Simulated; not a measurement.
# KFeAs2: the effect of Hubbard term

Crystal: KFeAs2.

```xyz
4
Lattice="-1.9804 1.9804 6.3830 1.9804 -1.9804 6.3830 1.9804 1.9804 -6.3830" Properties=species:S:1:pos:R:3 pbc="T T T"
As    0.0000    0.0000    4.2222
As    0.0000    0.0000    8.5438
Fe    1.9804    0.0000    3.1915
K     0.0000    0.0000    0.0000
```

The cell comes from a database or a generator and needn't be the stable form of this composition.

Alike in all runs:

```yaml
Program: an electronic-structure code
Task: band structure
Functional: PBE
Potentials_or_basis: built-in PAW
Cutoff: "420 eV (not typed: the program's choice for these potentials)"
k_mesh: 9 × 9 × 9
Occupations: fermi-dirac, width 0.05 eV
Spin: collinear spin, ferromagnetic start
Starting_moments: "[0.0, 0.0, 3.0, 0.0] μB"
Path: "[[\"G\", \"X\", \"Y\", \"S\", \"G\", \"Z\", \"S1\", \"N\", \"P\", \"Y1\", \"Z\"], [\"X\", \"P\"]]"
Points_for_each_segment_of_the_path: 14
Hubbard_projectors: ortho-atomic (the default)
Double_counting: fll (the default)
```

```csv
Hubbard term,pressure (GPa),moment (μB),largest force (eV/Å)
none,0.2,0.61,0.07
Fe d U = 1 eV,1.2,1.30,0.14
Fe d U = 2 eV,?,?,?
Fe d U = 3 eV,4.5,2.21,0.58
Fe d U = 4 eV,6.0,2.33,1.01
```

**Question.** What does the run with Hubbard term Fe d U = 2 eV give?

**Answer.** Pressure 3.6 GPa; moment 2.10 μB; largest force 0.46 eV/Å.

Worked out: A parabola through the other rows of the pressure, of slope 1.49 GPa per eV there, gives 2.8 GPa, against the run's 3.6. A parabola through the other rows of the moment, of slope 0.435 μB per eV there, gives 1.85 μB, against the run's 2.10. A parabola through the other rows of the largest force, of slope 0.232 eV/Å per eV there, gives 0.30 eV/Å, against the run's 0.46.

Caveats: a cell with one magnetic atom can't hold antiferromagnetic order, which such compounds often take; the magnetic or orbital state may not be the lowest (some runs); the U is typed as a test and isn't derived for this compound (some runs); forces of over 1 eV/Å show positions far from the minimum, so gaps and moduli don't describe the material at rest (some runs).

Wall times with 4 atoms in the input: PBE band structure, 83 s; PBE+U band structure (4 runs), 89 s to 9.5 min each. They ran on 2 threads of Arm Neoverse V2. Launch command: `dft run input.yaml --threads 2 --pin off --max-ram 5632MiB --backend cpu --events-out ev --progress --plain --runs-dir out`. This isn't a like-for-like benchmark. The hosts were shared, so the times are rough. The program was a development build.
